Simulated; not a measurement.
# ZrCrF6: magnetic order and moments

The task, for ZrCrF6: find which magnetic order is lowest.

Program: an electronic-structure code. Level of theory: DFT PBE, scalar-relativistic, plane waves, PAW for the base; runs at other levels say so in their headings and inputs. These are calculated values, not measurements.

### Step 1. The structure to begin with

It takes space group Fm-3m (No. 225, cubic). The conventional cell has a = 8.318 Å, b = 8.318 Å, c = 8.318 Å, α = 90.00°, β = 90.00°, γ = 90.00°. Around Zr (site symmetry m-3m) lie 6 F at 2.04 Å. Cr (site symmetry m-3m) is surrounded by 6 F at 2.12 Å. Around F (site symmetry 4mm) lie 1 Zr at 2.04 Å and 1 Cr at 2.12 Å.

Structure file:

```
CELL_PARAMETERS angstrom
0.00000 4.15882 4.15882
4.15882 0.00000 4.15882
4.15882 4.15882 0.00000
ATOMIC_POSITIONS crystal
Zr 0.50000 0.50000 0.50000
Cr 0.00000 0.00000 0.00000
F 0.74565 0.25435 0.74565
F 0.25435 0.25435 0.74565
F 0.25435 0.74565 0.25435
F 0.25435 0.74565 0.74565
F 0.74565 0.25435 0.25435
F 0.74565 0.74565 0.25435
```

Source of the structure: the Materials Project (structure only). It is taken as it stands there.

### Step 2. The base input

input.yaml

```yaml
crystal:
  lattice:
    - [0.0, 4.158821, 4.158821]
    - [4.158821, 0.0, 4.158821]
    - [4.158821, 4.158821, 0.0]
  atoms:
    - { symbol: Zr, position: [0.5, 0.5, 0.5] }
    - { symbol: Cr, position: [0.0, 0.0, 0.0], spin: 3.56 }
    - { symbol: F, position: [0.745651, 0.254349, 0.745651] }
    - { symbol: F, position: [0.254349, 0.254349, 0.745651] }
    - { symbol: F, position: [0.254349, 0.745651, 0.254349] }
    - { symbol: F, position: [0.254349, 0.745651, 0.745651] }
    - { symbol: F, position: [0.745651, 0.254349, 0.254349] }
    - { symbol: F, position: [0.745651, 0.745651, 0.254349] }
basis:
  ecutwfc: 420
kpoints:
  mp_grid: { grid: [8, 8, 8] }
hamiltonian:
  xc: pbe
scf:
  occupations: { method: gaussian, width: 0.1 }
output:
  forces: true
  stress: true
  eigenvalues: true
  populations: true
  write_density: true
  write_potential: true
  elf: true
  volumetric_format: npy
magnetization:
  spin_polarized: true
```

It was run beforehand and gave: -1552.5436 eV/atom at zero smearing, pressure -1.98 GPa, largest force 0.140 eV/Å, no gap on the mesh, site moments Cr +3.23 μB, in 11 SCF cycles and 20 s.

### Step 3. Relaxing from the start: no spin polarisation

Edit input.yaml of step 2 so:

```diff
@@ -7,3 +7,3 @@
     - { symbol: Zr, position: [0.5, 0.5, 0.5] }
-    - { symbol: Cr, position: [0.0, 0.0, 0.0], spin: 3.56 }
+    - { symbol: Cr, position: [0.0, 0.0, 0.0] }
     - { symbol: F, position: [0.745651, 0.254349, 0.745651] }
@@ -22,2 +22,3 @@
   occupations: { method: gaussian, width: 0.1 }
+  lower_state_search: "off"
 output:
@@ -26,8 +27,6 @@
   eigenvalues: true
-  populations: true
-  write_density: true
-  write_potential: true
-  elf: true
-  volumetric_format: npy
-magnetization:
-  spin_polarized: true
+relax:
+  adjacent_minimum: "off"
+  f_tol: 0.01
+  max_steps: 60
+  cell: { stress_tol: 0.05 }
```

On the command line:

```bash
dft run input.yaml --threads 2 --pin off --max-ram 5120MiB --backend cpu --events-out ev --progress --plain --runs-dir out
```

The program printed:

```text
Warning: RAYON_NUM_THREADS=2 ignored (pool sized by the plan → 2); use --threads N
Engine: dft, aarch64-unknown-linux-gnu
Pseudopotentials: kind: paw
Pseudopotential: Zr, paw, valence charge 12, recommended cutoff 420 eV (normal), Zr.paw
Pseudopotential: Cr, paw, valence charge 14, recommended cutoff 420 eV (normal), Cr.paw
Pseudopotential: F, paw, valence charge 7, recommended cutoff 420 eV (normal), F.paw
Functional definition: PBE
  parameter kappa = 0.804
  parameter beta = 0.06672455060314922
  exchange = pbe_x(kappa = kappa, mu = beta*pi^2/3)
  correlation = pbe_c(beta = beta)
Crystal: 8 atoms, lattice volume = 143.860 Å³
Basis set: ecut = 420 eV, 2741 PW (Γ), exchange–correlation on 80×80×80 points (8 copies of the dense FFT grid, shifted against one another)
Bands: 42, of which v1, the nominal top of the filled ones, is band 34 counted from 1 (33 counted from 0)
Symmetry: 48 space group operations
Space group: Fm-3m (ITA 225), of the structure as read, at distance tolerance 5.2e-5 Å
k-points: 29 of 512
Non-local potential: Zr, projectors of the file, l = 0: 3, l = 1: 2, l = 2: 2, l = 3: 2
Non-local potential: Cr, projectors of the file, l = 0: 3, l = 1: 2, l = 2: 3, l = 3: 1
Non-local potential: F, projectors of the file, l = 0: 2, l = 1: 2, l = 2: 1
PAW form: soft (Blöchl's): semilocal exchange-correlation on the pseudo side does not see the compensation charge
PAW one-centre angular grid: Zr, 590 points (default); XC on 64 Gauss nodes
PAW one-centre angular grid: Cr, 590 points (default); XC on 64 Gauss nodes
PAW one-centre angular grid: F, 110 points (default); XC on 64 Gauss nodes
Initial density: superposition of atomic densities (neutral atoms: chi_scale 0, normalization atom), corrected by the library's trained network
Initial wavefunctions: pseudopotential atomic-orbital guess
Functional: x = pbe(κ = 0.804, μ = 0.2195149727645171), c = pbe(β = 0.06672455060314922)
SCF iter   1: F=—  HF=-12418.168586 eV  |F-HF|=—  |Δ(HF+E_count)|=         —  Δρ=2.29e-3  dr2=6.64e-3  ethr=1.77e-3  ⟨swp⟩=5.9  Hψ=4486  notcnv=0
preconditioner: auto → LDOS  [metal: Δε(μ)=0.003 eV  Ē_g=12.275 eV  σ=0.100 eV  W_gap=0.02  n_scr=26 (ndim 8)  ℏωp=22.3 eV  f_vac=0.328  D(μ)=23.27/eV (n_scr^D=386)  β→1.0]
SCF iter   2: F=—  HF=-12418.179831 eV  |F-HF|=—  |Δ(HF+E_count)|=   1.12e-2  Δρ=1.52e-3  dr2=4.92e-3  ethr=9.76e-6  ⟨swp⟩=2.2  Hψ=2290  notcnv=0  defer=30
SCF iter   3: F=—  HF=-12418.179443 eV  |F-HF|=—  |Δ(HF+E_count)|=   3.88e-4  Δρ=1.19e-3  dr2=2.47e-3  ethr=7.23e-6  ⟨swp⟩=1.9  Hψ=1219  notcnv=0  defer=30
SCF iter   4: F=—  HF=-12418.179147 eV  |F-HF|=—  |Δ(HF+E_count)|=   2.95e-4  Δρ=7.19e-4  dr2=9.65e-4  ethr=3.63e-6  ⟨swp⟩=3.0  Hψ=2006  notcnv=0  defer=30
SCF iter   5: F=—  HF=-12418.178950 eV  |F-HF|=—  |Δ(HF+E_count)|=   1.97e-4  Δρ=1.12e-4  dr2=1.88e-5  ethr=1.42e-6  ⟨swp⟩=2.0  Hψ=1256  notcnv=0  defer=30
SCF iter   6: F=—  HF=-12418.178992 eV  |F-HF|=—  |Δ(HF+E_count)|=   4.15e-5  Δρ=1.93e-5  dr2=4.15e-7  ethr=2.77e-8  ⟨swp⟩=2.0  Hψ=2126  notcnv=0  defer=30
SCF iter   7: F=-12418.178992 eV  HF=-12418.178992 eV  |F-HF|=1.41e-8  |Δ(HF+E_count)|=   4.52e-7  Δρ=3.53e-6  dr2=1.61e-8  ethr=1.47e-10  ⟨swp⟩=8.8  Hψ=5124  notcnv=0
SCF 1 converged in 7 iterations: F = -12418.178992 eV  dr2 = 1.61e-8
relax step   1: F+E_penalty+E_count = -12418.17899214 eV  Δ(F+E_penalty+E_count) = +0.000e0 eV  max|allowed force component| = 5.807e-1 eV/Å  Δτ_max = 0.0000 Å  P = -5.150 GPa  Ω = 143.860 Å³  (7 SCF iters, dr2 threshold 1.00e-7 eV, accepted)
Crystal: 8 atoms, lattice volume = 136.464 Å³
Basis set: ecut = 420 eV, 2685 PW (Γ), exchange–correlation on 80×80×80 points (8 copies of the dense FFT grid, shifted against one another)
Initial density: handed on by an earlier stage of this run
Initial wavefunctions: those handed on with the density
iter 1 solved again at ethr=5.75e-5 eV; its pass at ethr=3.10e-3 eV (dr2=3.91e-2 eV) is discarded
SCF iter   1: F=—  HF=-12418.468886 eV  |F-HF|=—  |Δ(HF+E_count)|=         —  Δρ=5.01e-3  dr2=3.90e-2  ethr=5.75e-5  ⟨swp⟩=1.1  Hψ=5291  notcnv=0
preconditioner: auto → LDOS  [metal: Δε(μ)=0.000 eV  Ē_g=12.510 eV  σ=0.100 eV  W_gap=0.00  n_scr=26 (ndim 8)  ℏωp=22.9 eV  f_vac=0.305  D(μ)=21.43/eV (n_scr^D=338)  β→1.0]
SCF iter   2: F=—  HF=-12418.458278 eV  |F-HF|=—  |Δ(HF+E_count)|=   1.06e-2  Δρ=3.09e-3  dr2=1.80e-2  ethr=5.73e-5  ⟨swp⟩=2.0  Hψ=2291  notcnv=0
SCF iter   3: F=—  HF=-12418.457703 eV  |F-HF|=—  |Δ(HF+E_count)|=   5.75e-4  Δρ=2.32e-3  dr2=1.02e-2  ethr=2.64e-5  ⟨swp⟩=1.0  Hψ=1218  notcnv=0
SCF iter   4: F=—  HF=-12418.456678 eV  |F-HF|=—  |Δ(HF+E_count)|=   1.03e-3  Δρ=1.42e-3  dr2=4.51e-3  ethr=1.50e-5  ⟨swp⟩=2.0  Hψ=1287  notcnv=0
SCF iter   5: F=—  HF=-12418.456099 eV  |F-HF|=—  |Δ(HF+E_count)|=   5.79e-4  Δρ=7.32e-4  dr2=7.32e-4  ethr=6.64e-6  ⟨swp⟩=1.1  Hψ=1221  notcnv=0
SCF iter   6: F=—  HF=-12418.456181 eV  |F-HF|=—  |Δ(HF+E_count)|=   8.21e-5  Δρ=8.25e-5  dr2=5.73e-6  ethr=1.08e-6  ⟨swp⟩=2.0  Hψ=2233  notcnv=0
SCF iter   7: F=-12418.456189 eV  HF=-12418.456188 eV  |F-HF|=6.43e-8  |Δ(HF+E_count)|=   7.06e-6  Δρ=2.40e-5  dr2=4.12e-7  ethr=1.18e-9  ⟨swp⟩=4.5  Hψ=5035  notcnv=0
SCF 2 converged in 7 iterations: F = -12418.456189 eV  dr2 = 4.12e-7
relax step   2: F+E_penalty+E_count = -12418.45618852 eV  Δ(F+E_penalty+E_count) = -2.772e-1 eV  max|allowed force component| = 5.696e-1 eV/Å  Δτ_max = 0.0240 Å  P = -2.063 GPa  Ω = 136.464 Å³  energy of the carried Pulay correction = +2.438e-2 eV  (7 SCF iters, dr2 threshold 8.00e-7 eV, accepted)
Crystal: 8 atoms, lattice volume = 128.417 Å³
Basis set: ecut = 420 eV, 2565 PW (Γ), exchange–correlation on 80×80×80 points (8 copies of the dense FFT grid, shifted against one another)
iter 1 solved again at ethr=1.66e-4 eV; its pass at ethr=3.10e-3 eV (dr2=1.13e-1 eV) is discarded
SCF iter   1: F=—  HF=-12418.601863 eV  |F-HF|=—  |Δ(HF+E_count)|=         —  Δρ=9.42e-3  dr2=1.14e-1  ethr=1.66e-4  ⟨swp⟩=1.1  Hψ=5505  notcnv=0
preconditioner: auto → LDOS  [metal: Δε(μ)=0.002 eV  Ē_g=12.899 eV  σ=0.100 eV  W_gap=0.01  n_scr=26 (ndim 8)  ℏωp=23.6 eV  f_vac=0.290  D(μ)=17.94/eV (n_scr^D=282)  β→1.0]
SCF iter   2: F=—  HF=-12418.584226 eV  |F-HF|=—  |Δ(HF+E_count)|=   1.76e-2  Δρ=1.83e-3  dr2=3.99e-3  ethr=1.66e-4  ⟨swp⟩=2.3  Hψ=2081  notcnv=0  defer=1
SCF iter   3: F=—  HF=-12418.585077 eV  |F-HF|=—  |Δ(HF+E_count)|=   8.51e-4  Δρ=6.75e-4  dr2=5.74e-4  ethr=5.87e-6  ⟨swp⟩=2.1  Hψ=2154  notcnv=0  defer=2
SCF iter   4: F=—  HF=-12418.585297 eV  |F-HF|=—  |Δ(HF+E_count)|=   2.20e-4  Δρ=4.18e-4  dr2=3.62e-4  ethr=8.44e-7  ⟨swp⟩=2.0  Hψ=1803  notcnv=0  defer=2
SCF iter   5: F=—  HF=-12418.585293 eV  |F-HF|=—  |Δ(HF+E_count)|=   3.73e-6  Δρ=4.21e-4  dr2=2.71e-4  ethr=5.32e-7  ⟨swp⟩=1.0  Hψ=1214  notcnv=0  defer=2
SCF iter   6: F=—  HF=-12418.585259 eV  |F-HF|=—  |Δ(HF+E_count)|=   3.44e-5  Δρ=1.54e-4  dr2=4.70e-5  ethr=3.98e-7  ⟨swp⟩=1.6  Hψ=1249  notcnv=0  defer=2
SCF iter   7: F=—  HF=-12418.585257 eV  |F-HF|=—  |Δ(HF+E_count)|=   1.61e-6  Δρ=3.75e-5  dr2=2.03e-6  ethr=6.91e-8  ⟨swp⟩=2.0  Hψ=1301  notcnv=0  defer=2
SCF iter   8: F=-12418.585257 eV  HF=-12418.585257 eV  |F-HF|=2.49e-8  |Δ(HF+E_count)|=   1.83e-7  Δρ=5.57e-6  dr2=1.93e-8  ethr=1.18e-9  ⟨swp⟩=5.7  Hψ=4598  notcnv=0
SCF 3 converged in 8 iterations: F = -12418.585257 eV  dr2 = 1.93e-8
relax step   3: F+E_penalty+E_count = -12418.58525713 eV  Δ(F+E_penalty+E_count) = -1.291e-1 eV  max|allowed force component| = 7.211e-2 eV/Å  Δτ_max = 0.0506 Å  P = +1.605 GPa  Ω = 128.417 Å³  energy of the carried Pulay correction = +5.242e-2 eV  (8 SCF iters, dr2 threshold 8.00e-7 eV, accepted)
[... 12 lines left out ...]
relax step   4: F+E_penalty+E_count = -12418.58872050 eV  Δ(F+E_penalty+E_count) = -3.463e-3 eV  max|allowed force component| = 3.546e-2 eV/Å  Δτ_max = 0.0103 Å  P = -0.125 GPa  Ω = 131.048 Å³  energy of the carried Pulay correction = +4.307e-2 eV  (7 SCF iters, dr2 threshold 8.00e-7 eV, accepted)
[... 11 lines left out ...]
relax step   5: F+E_penalty+E_count = -12418.59002793 eV  Δ(F+E_penalty+E_count) = -1.307e-3 eV  max|allowed force component| = 5.039e-3 eV/Å  Δτ_max = 0.0021 Å  P = +0.004 GPa  Ω = 130.775 Å³  energy of the carried Pulay correction = +4.403e-2 eV  (7 SCF iters, dr2 threshold 7.86e-8 eV, accepted)
[... 12 lines left out ...]
relax step   6: F+E_penalty+E_count = -12418.56633295 eV  Δ(F+E_penalty+E_count) = +2.369e-2 eV  max|allowed force component| = 5.673e-3 eV/Å  Δτ_max = 0.0000 Å  P = -0.438 GPa  Ω = 130.775 Å³  stress off target by 4.38e-1 GPa  SCF on the basis re-selected at this cell (its energy is not comparable with the rows above)  (8 SCF iters)
[... 11 lines left out ...]
relax step   7: F+E_penalty+E_count = -12418.56947546 eV  Δ(F+E_penalty+E_count) = -3.143e-3 eV  max|allowed force component| = 2.596e-3 eV/Å  Δτ_max = 0.0015 Å  P = +0.029 GPa  Ω = 130.124 Å³  energy of the carried Pulay correction = +2.270e-3 eV  (6 SCF iters, dr2 threshold 4.80e-7 eV, accepted)
iter 1 solved again at ethr=4.66e-8 eV; its pass at ethr=3.10e-3 eV (dr2=3.17e-5 eV) is discarded
SCF iter   1: F=—  HF=-12418.567099 eV  |F-HF|=—  |Δ(HF+E_count)|=         —  Δρ=5.27e-5  dr2=8.23e-7  ethr=4.66e-8  ⟨swp⟩=3.1  Hψ=7704  notcnv=0
preconditioner: auto → LDOS  [metal: Δε(μ)=0.002 eV  Ē_g=12.900 eV  σ=0.100 eV  W_gap=0.01  n_scr=26 (ndim 8)  ℏωp=23.5 eV  f_vac=0.304  D(μ)=19.06/eV (n_scr^D=306)  β→1.0]
SCF iter   2: F=—  HF=-12418.567399 eV  |F-HF|=—  |Δ(HF+E_count)|=   2.99e-4  Δρ=2.66e-5  dr2=4.97e-7  ethr=1.21e-9  ⟨swp⟩=2.1  Hψ=2233  notcnv=0
SCF iter   3: F=—  HF=-12418.567399 eV  |F-HF|=—  |Δ(HF+E_count)|=   1.06e-7  Δρ=4.13e-6  dr2=7.41e-9  ethr=7.30e-10  ⟨swp⟩=2.0  Hψ=1904  notcnv=0
SCF iter   4: F=—  HF=-12418.567399 eV  |F-HF|=—  |Δ(HF+E_count)|=   1.57e-9  Δρ=1.11e-6  dr2=2.14e-9  ethr=1.09e-11  ⟨swp⟩=2.0  Hψ=1909  notcnv=0
SCF iter   5: F=—  HF=-12418.567399 eV  |F-HF|=—  |Δ(HF+E_count)|=  3.64e-11  Δρ=7.44e-7  dr2=1.06e-9  ethr=3.15e-12  ⟨swp⟩=1.0  Hψ=1218  notcnv=0
SCF iter   6: F=—  HF=-12418.567399 eV  |F-HF|=—  |Δ(HF+E_count)|=  1.00e-10  Δρ=4.68e-7  dr2=3.97e-10  ethr=1.55e-12  ⟨swp⟩=1.0  Hψ=1218  notcnv=0
SCF iter   7: F=-12418.567399 eV  HF=-12418.567399 eV  |F-HF|=0.00e0  |Δ(HF+E_count)|=  4.55e-11  Δρ=5.98e-8  dr2=5.51e-12  ethr=1.00e-12  ⟨swp⟩=3.0  Hψ=4144  notcnv=0
SCF 8 converged in 7 iterations: F = -12418.567399 eV  dr2 = 5.51e-12
relax step   8: F+E_penalty+E_count = -12418.56739863 eV  Δ(F+E_penalty+E_count) = +2.077e-3 eV  max|allowed force component| = 2.704e-3 eV/Å  Δτ_max = 0.0000 Å  P = +0.005 GPa  Ω = 130.124 Å³  stress off target by 4.82e-3 GPa  SCF on the basis re-selected at this cell (its energy is not comparable with the rows above)  (7 SCF iters)
basis re-selected at this cell: Δ(F+E_penalty+E_count) = +2.077e-3 eV, ΔP = -0.024 GPa vs the last step (what re-selecting the basis moved, of the pressure what is left beyond the Pulay correction that the steps carried, after the strain that the cell walked since its last selection, with what the two solves' SCF thresholds leave and, on support functions, any second-order correction that the steps lacked; it is no measure of the basis error at this ecutwfc). This SCF's stress stands 4.82e-3 GPa from its target on what of the cell is left free (relax.cell.stress_tol is 5.00e-2 GPa) and its largest allowed force component is 2.70e-3 eV/Å (relax.f_tol is 1.00e-2 eV/Å): within both
SCF converged after 7 iterations
Free energy (F): -12418.567399 eV
Harris-Foulkes:  -12418.567399 eV  (|F-HF|=0.00e0)
Internal energy: -12418.472095 eV  (E = F + TS)
E sigma→0 (E₀):  -12418.519747 eV
Entropy (-TS):   -0.095303 eV (-11.913 meV/atom)
Fermi energy:    5.886715 eV
--- Per-component energies (eV) ---
  E_band       = -853.853223
  E_kinetic    = 1910.563553
  E_local      = -7915.786981  (includes V_loc(G=0)·N_el)
  E_nonlocal   = 599.293584
  E_hartree    = 3122.115946
  E_xc         = -776.202221
  E_vxc        = -977.194876  (∫ρ·V_xc dr)
  E_paw        = -5352.117485  (= ΣΔE_a)
  E_vpaw       = -714.972978  (= ΣTr[D̂ρ^β])
  E_aug_tail   = 0.012741  (compensation charges beyond the density's cutoff)
  E_ewald      = -4006.351233
  E_smearing   = -0.095303  (= −TS)
  E_closure    = -0.000000  (closes the sum)
  Σ components = -12418.567399   (vs F -12418.567399, Δ=0.00e0)
--- Forces (eV/Å), atoms counted from 1 ---
  atom   1  Zr     0.00000000    -0.00000000    -0.00000000
  atom   2  Cr    -0.00000000     0.00000000    -0.00000000
  atom   3  F      0.00000000     0.00270432    -0.00000000
  atom   4  F     -0.00000000    -0.00000000    -0.00270432
  atom   5  F     -0.00000000    -0.00270432    -0.00000000
  atom   6  F      0.00270432     0.00000000    -0.00000000
  atom   7  F     -0.00270432    -0.00000000    -0.00000000
  atom   8  F      0.00000000    -0.00000000     0.00270432
  max |Σ_I F_I| component: 5.64e-18 eV/Å
--- Stress (GPa, compression-positive) ---
        0.004818      -0.000000      -0.000000
       -0.000000       0.004818       0.000000
       -0.000000       0.000000       0.004818
  P = ⅓ Tr σ = 0.0048 GPa (0.048 kbar)
--- Band table (eV; the first three rows and the last of 29) ---
  k-point 0: bands = ["-66.2434", "-45.5569", "-37.6610", "-37.6610", "-37.6610", "-24.1062", "-24.1062", "-24.1062", "-20.0259", "-19.7550", "-19.7550", "-18.9479", "-18.9479", "-18.9479", "-3.3172", "-3.1699", "-3.1699", "-2.1981", "-2.1981", "-2.1981", "-1.7253", "-1.7253", "-1.7253", "-0.4968", "-0.4968", "-0.4968", "-0.4820", "-0.4820", "-0.4820", "0.0939", "0.0939", "0.0939", "5.4792", "5.4792", "5.4792", "6.9589", "6.9589", "7.6107", "7.6107", "7.6107", "7.9682", "11.4623"]
  k-point 1: bands = ["-66.2434", "-45.5569", "-37.6610", "-37.6610", "-37.6610", "-24.1090", "-24.1065", "-24.1065", "-19.9948", "-19.7518", "-19.7518", "-18.9793", "-18.9511", "-18.9511", "-3.2495", "-3.1325", "-3.1325", "-2.1690", "-2.1486", "-2.1486", "-1.7682", "-1.7389", "-1.7389", "-0.6004", "-0.5743", "-0.5743", "-0.4977", "-0.4977", "-0.4609", "0.0597", "0.0597", "0.0713", "5.5317", "5.5360", "5.5360", "7.0454", "7.0454", "7.5637", "7.5741", "7.5741", "8.1348", "11.3623"]
  k-point 2: bands = ["-66.2434", "-45.5569", "-37.6610", "-37.6610", "-37.6610", "-24.1157", "-24.1074", "-24.1074", "-19.9106", "-19.7439", "-19.7439", "-19.0643", "-18.9590", "-18.9590", "-3.0595", "-3.0342", "-3.0342", "-2.1071", "-2.0061", "-2.0061", "-1.8661", "-1.7853", "-1.7853", "-0.8727", "-0.8036", "-0.8036", "-0.4967", "-0.4967", "-0.4012", "-0.0378", "-0.0378", "0.0060", "5.6647", "5.6794", "5.6794", "7.2650", "7.2650", "7.4413", "7.4775", "7.4775", "8.6070", "11.1135"]
  k-point 28: bands = ["-66.2434", "-45.5568", "-37.6610", "-37.6610", "-37.6610", "-24.1141", "-24.1090", "-24.1090", "-19.9308", "-19.7606", "-19.7355", "-19.0398", "-18.9525", "-18.9525", "-3.5627", "-3.0399", "-2.6151", "-2.0428", "-1.9229", "-1.9229", "-1.4979", "-1.4979", "-1.1727", "-0.9918", "-0.8419", "-0.8419", "-0.7148", "-0.7148", "-0.7135", "-0.6932", "-0.1489", "-0.1489", "5.8091", "5.8091", "5.9556", "7.2069", "7.3528", "7.3885", "7.3968", "7.3968", "10.2060", "10.8619"]
--- Relaxed structure (6 steps of the walk, 6 accepted, 2 SCFs on fresh bases) ---
  F+E_penalty+E_count = -12418.56739863 eV   max|allowed force component| = 2.704e-3 eV/Å   (the final SCF, on the basis selected at the relaxed cell)
  cell:  # Å, volume = 130.1243 Å³
    - [-2.8343008722733274e-34, 4.022006384149687, 4.022006384149687]
    - [4.022006384149687, -3.8454134021007354e-34, 4.022006384149687]
    - [4.022006384149687, 4.022006384149687, 6.60806060516147e-34]
  atoms:
    - { symbol: Zr, position: [0.5, 0.5, 0.5] }
    - { symbol: Cr, position: [-4.431889935213273e-19, -1.3034970397686023e-19, 4.431889935213272e-19] }
    - { symbol: F, position: [0.753802496554277, 0.246197503445723, 0.7538024965542771] }
    - { symbol: F, position: [0.24619750344572283, 0.24619750344572283, 0.7538024965542771] }
    - { symbol: F, position: [0.24619750344572283, 0.7538024965542771, 0.2461975034457229] }
    - { symbol: F, position: [0.246197503445723, 0.753802496554277, 0.7538024965542771] }
    - { symbol: F, position: [0.7538024965542771, 0.24619750344572283, 0.2461975034457229] }
    - { symbol: F, position: [0.753802496554277, 0.753802496554277, 0.246197503445723] }
```

It took 46 s on 2 threads of Arm Neoverse V1, shared host; peak memory 0.52 GiB.

The steps of the relaxation:

| step | E - E(step 1) (eV/cell) | largest force component (eV/Å) | pressure (GPa) | volume (Å³) |
| --- | --- | --- | --- | --- |
| 1 | 0.0000 | 0.5807 | -5.15 | 143.86 |
| 2 | -0.2772 | 0.5696 | -2.06 | 136.46 |
| 3 | -0.4063 | 0.0721 | 1.60 | 128.42 |
| 4 | -0.4097 | 0.0355 | -0.13 | 131.05 |
| 5 | -0.4110 | 0.0050 | 0.00 | 130.78 |
| 6 | -0.3873 | 0.0057 | -0.44 | 130.78 |
| 7 | -0.3905 | 0.0026 | 0.03 | 130.12 |
| 8 | -0.3884 | 0.0027 | 0.00 | 130.12 |

Step 1 is the start. Steps 6, 8 each repeat the geometry before them on a plane-wave basis chosen anew, so the energy can jump there without any move.

Lengths and angles in the start's conventional setting:

|  | before | after | change |
| --- | --- | --- | --- |
| a (Å) | 8.318 | 8.044 | -3.3 % |
| b (Å) | 8.318 | 8.044 | -3.3 % |
| c (Å) | 8.318 | 8.044 | -3.3 % |
| volume (Å³/atom) | 17.98 | 16.27 | -9.5 % |
| shortest distance (Å) | 2.043 | 1.980 | -3.1 % |
| space group (0.01 Å) | Fm-3m | Fm-3m | same |

The run keeps the 48 symmetry operations of the start, so it could not have lowered the symmetry.

This run gives -1552.3150 eV/atom at zero smearing, volume 16.27 Å³/atom and no gap on the mesh.

(Part 1 of 3 ends here.)
